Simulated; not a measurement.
# ScN (singlet): one geometry, many settings

Aim: run ScN (singlet) at one geometry under a spread of methods and options, and see what each costs and gives.

Method: the settings change from run to run; program: unnamed code, Gaussian basis.

3 further runs of the same task are left out: 1 for a known fault of the program, 2 that didn't finish.

### 1 What is computed

The geometry is a PBE0/def2-TZVP stationary point (not a proven minimum).

2 atoms, charge 0, spin multiplicity 1.

Atoms are counted from 1 here; the program's logs count them from 0.

Bond lengths: Sc1–N2 1.636 Å.

### 2 CCSD on RHF/6-31G*

File in.yaml:

```yaml
crystal:
  periodic: [false, false, false]
  atoms:
    - {symbol: Sc, position_ang: [0.000000, 0.000000, 0.000000]}
    - {symbol: N, position_ang: [0.000000, 0.000000, 1.635800]}
basis:
  gaussian: {orbitals: "6-31G*"}
magnetization: {spin_polarized: false}
correlation: {method: ccsd, electrons: outside_noble_gas}
scf: {omitted_lower_state_checks: [cluster_reference]}
```

Started as:

```bash
> dft run in.yaml --threads 1 --pin off --events-out ev --progress --plain --max-ram 2393MiB
```

The program printed, shortened:

```text
Functional definition: HF
  name "HF"
  cite "Fock, Z. Phys. 61, 126 (1930) doi:10.1007/BF01340294"
  parent pbe
[...]
501 factors; integrals over basis functions are off by at most 8.5e-4 eV
[...]
mean field -22149.96565366 eV, -813.9962239861 hartree, gradient 2.8e-6 eV, S^2 0.000000; 6 other end points of the search recorded, 0 dependent functions left out; unrestricted orbitals would lower it
10 core orbitals not correlated: weight in the atoms' cores, before any rotation towards them, 0.974 or more for the frozen orbitals, at most 0.019 for the correlated occupied ones
reference -22149.96565366 eV, -813.9962239861 hartree; 4, 4 occupied and 37, 37 virtual orbitals, 501 factors
second order -7.75619090 eV of doubles, -0.00000000 eV of singles
cycle   1  -6.22540558 eV  change     1.5e0 eV  update   2.0e-1
[...]
cycle  16  -6.99224621 eV  change    1.7e-6 eV  update   4.2e-6
Total energy: -22156.95789987 eV, -814.2531842949 hartree
Checks for a lower state left out: cluster_reference
```

Wall time 8 s (1 thread of Intel Xeon at 2.50GHz, shared host).

From the report: correlation -6.9922 eV; T1 0.043; largest double amplitude 0.07.

### 3 MP2 on RHF/def2-SVPD

File in.yaml:

```yaml
crystal:
  periodic: [false, false, false]
  atoms:
    - {symbol: Sc, position_ang: [0.000000, 0.000000, 0.000000]}
    - {symbol: N, position_ang: [0.000000, 0.000000, 1.635800]}
basis:
  gaussian: {orbitals: def2-SVPD}
magnetization: {spin_polarized: false}
correlation: {method: mp2, electrons: outside_noble_gas}
```

The command is unchanged.

The program printed, shortened:

```text
Functional definition: HF
  name "HF"
  cite "Fock, Z. Phys. 61, 126 (1930) doi:10.1007/BF01340294"
  parent pbe
[...]
564 factors; integrals over basis functions are off by at most 6.3e-4 eV
[...]
mean field -22147.58677324 eV, -813.9088017431 hartree, gradient 2.3e-6 eV, S^2 0.000000; 3 other end points of the search recorded, 0 dependent functions left out; unrestricted orbitals would lower it
unrestricted determinant -22148.93445194 eV, -813.9583280217 hartree, S^2 1.0679
10 core orbitals not correlated: weight in the atoms' cores, before any rotation towards them, 0.975 or more for the frozen orbitals, at most 0.019 for the correlated occupied ones
reference -22147.58677324 eV, -813.9088017431 hartree; 4, 4 occupied and 40, 40 virtual orbitals, 564 factors
second order -8.05693630 eV of doubles, -0.00000000 eV of singles
Total energy: -22155.64370954 eV, -814.2048886908 hartree
```

It took 6.5 s on 1 thread of Intel Xeon at 2.50GHz, shared host.

### 4 NEVPT4(SD)(2,2)/STO-3G

File in.yaml:

```yaml
crystal:
  periodic: [false, false, false]
  atoms:
    - {symbol: Sc, position_ang: [0.000000, 0.000000, 0.000000]}
    - {symbol: N, position_ang: [0.000000, 0.000000, 1.635800]}
basis:
  gaussian: {orbitals: STO-3G, point_charges: [{charge: 0.50, position_ang: [3.591, -0.945, -0.076]}]}
hamiltonian: {pseudopotentials: {relativity: scalar}}
correlation: {method: fic_nevpt4_sd, electrons: valence, active_space: {window: {electrons: 2, orbitals: 2}}}
```

Launched as before.

The program printed:

```text
Functional definition: HF
  name "HF"
  cite "Fock, Z. Phys. 61, 126 (1930) doi:10.1007/BF01340294"
  parent pbe
  exchange = exact_x
  correlation = 0
292 factors; integrals over basis functions are off by at most 1.4e-4 eV
mean field evaluation 1: about -21997.2667 eV, gradient 3.6e1 eV
mean field evaluation 2: about -21997.2740 eV, gradient 3.6e1 eV
mean field evaluation 4: about -22002.2808 eV, gradient 6.5e0 eV
mean field evaluation 8: about -22002.7155 eV, gradient 2.0e-1 eV
mean field evaluation 16: about -21997.2675 eV, gradient 1.6e1 eV
mean field evaluation 32: about -22002.7168 eV, gradient 9.4e-2 eV
mean field -22002.71683083 eV, -808.5849295560 hartree, gradient 2.0e-6 eV, S^2 0.000000; 4 other end points of the search recorded, 0 dependent functions left out; unrestricted orbitals would lower it
reference -22002.71683083 eV, -808.5849295560 hartree; 14, 14 occupied and 9, 9 virtual orbitals, 292 factors
state -22004.17124527 eV, -808.6383783007 hartree
state -22004.17124527 eV, -808.6383783007 hartree; corrected -22006.98602277 eV, -808.7418194659 hartree
Total energy: -22006.98602277 eV, -808.7418194659 hartree
Relativity: scalar
```

Wall time 1.4 s (1 thread of Intel Xeon at 2.50GHz, shared host).

From the report: 4 determinants; active occupations 1.50, 0.50.

### 5 MP2 on RHF/cc-pVDZ

File in.yaml:

```yaml
crystal:
  periodic: [false, false, false]
  atoms:
    - {symbol: Sc, position_ang: [0.000000, 0.000000, 0.000000]}
    - {symbol: N, position_ang: [0.000000, 0.000000, 1.635800]}
basis:
  gaussian: {orbitals: cc-pVDZ}
magnetization: {spin_polarized: false}
correlation: {method: mp2, electrons: valence}
accuracy: high
```

Same command.

The program printed, shortened:

```text
Functional definition: HF
  name "HF"
  cite "Fock, Z. Phys. 61, 126 (1930) doi:10.1007/BF01340294"
  parent pbe
[...]
1125 factors; integrals over basis functions are off by at most 3.5e-9 eV
[...]
mean field -22152.11863544 eV, -814.0753446073 hartree, gradient 2.9e-8 eV, S^2 0.000000; 3 other end points of the search recorded, 0 dependent functions left out; unrestricted orbitals would lower it
unrestricted determinant -22153.39396285 eV, -814.1222120250 hartree, S^2 1.0689
6 core orbitals not correlated: weight in the atoms' cores, before any rotation towards them, 1.000 or more for the frozen orbitals, at most 0.000 for the correlated occupied ones
reference -22152.11863544 eV, -814.0753446073 hartree; 8, 8 occupied and 43, 43 virtual orbitals, 1125 factors
second order -12.50285095 eV of doubles, -0.00000000 eV of singles
Total energy: -22164.62148639 eV, -814.5348159048 hartree
```

It took 12 s on 1 thread of Intel Xeon at 2.50GHz, shared host.

### 6 CCSDT/def2-SVPD

File in.yaml:

```yaml
crystal:
  periodic: [false, false, false]
  atoms:
    - {symbol: Sc, position_ang: [0.000000, 0.000000, 0.000000]}
    - {symbol: N, position_ang: [0.000000, 0.000000, 1.635800]}
basis:
  gaussian: {orbitals: def2-SVPD}
magnetization: {spin_polarized: true, initial_magnetization: 0}
hamiltonian: {xc: {name: B3LYP}}
correlation: {method: ccsdt, electrons: outside_noble_gas, diis_vectors: 2}
```

Same command.

The program printed, shortened:

```text
Functional definition: B3LYP
  name "B3LYP"
  cite "Stephens, Devlin, Chabalowski & Frisch, J. Phys. Chem. 98, 11623 (1994) doi:10.1021/j100096a001"
  cite "Becke, Phys. Rev. A 38, 3098 (1988) doi:10.1103/PhysRevA.38.3098"
  cite "Lee, Yang & Parr, Phys. Rev. B 37, 785 (1988) doi:10.1103/PhysRevB.37.785"
  cite "Vosko, Wilk & Nusair, Can. J. Phys. 58, 1200 (1980) doi:10.1139/p80-159"
[...]
983 factors; integrals over basis functions are off by at most 2.4e-7 eV
[...]
mean field -22183.34507907 eV, -815.2228952445 hartree, gradient 1.8e-6 eV, S^2 0.000000; 4 other end points of the search recorded, 0 dependent functions left out
10 core orbitals not correlated: weight in the atoms' cores, before any rotation towards them, 0.970 or more for the frozen orbitals, at most 0.024 for the correlated occupied ones
reference -22147.00811951 eV, -813.8875366109 hartree; 4, 4 occupied and 40, 40 virtual orbitals, 983 factors
second order -9.09368536 eV of doubles, -0.51032248 eV of singles
cycle   1  -6.40856619 eV  change     3.1e0 eV  update   3.1e-1
[...]
cycle   4  -8.33625132 eV  change   -3.2e-7 eV  update   6.6e-7
WARN: the results are in doubt because among natural orbitals full CI differs from the method by -0.084 eV
Total energy: -22155.34437083 eV, -814.1938881962 hartree
In doubt: among natural orbitals full CI differs from the method by -0.084 eV
```

Run time: 77 s. Hardware: 1 thread of Intel Xeon at 2.50GHz, shared host; peak memory 0.26 GiB.

From the report: ⟨S²⟩ of the determinant 0.000 (pure singlet: 0.00); correlation -8.3363 eV; T1 0.013; largest double amplitude 0.08. The orbitals are Kohn-Sham ones, so correlation energy and T1 don't compare with those on Hartree-Fock orbitals. The program marks this result as in doubt; its last lines say why.

### 7 All runs side by side

 † marks a result that the program doubts.

```csv
level,correlated,functions,energy (eV),time
CCSD on RHF/6-31G*,outside noble gas,51,-22156.9579,8 s
MP2 on RHF/def2-SVPD,outside noble gas,54,-22155.6437,6.5 s
"NEVPT4(SD)(2,2)/STO-3G (beside a point charge, relativity set)",valence,23,-22006.9860,1.4 s
MP2 on RHF/cc-pVDZ,valence,57,-22164.6215,12 s
CCSDT/def2-SVPD (on B3LYP orbitals) †,outside noble gas,54,-22155.3444,77 s
```

### 8 Results

```
quantity                                                                  value
    runs                                                                      5
quickest  NEVPT4(SD)(2,2)/STO-3G (beside a point charge, relativity set), 1.4 s
 slowest                            CCSDT/def2-SVPD (on B3LYP orbitals) †, 77 s
```

Total energies in different bases, with other cores or another treatment of relativity can't be set against each other. CCSDT/def2-SVPD (on B3LYP orbitals) † took 53 times as long as NEVPT4(SD)(2,2)/STO-3G (beside a point charge, relativity set); the jobs differ in more than the method.
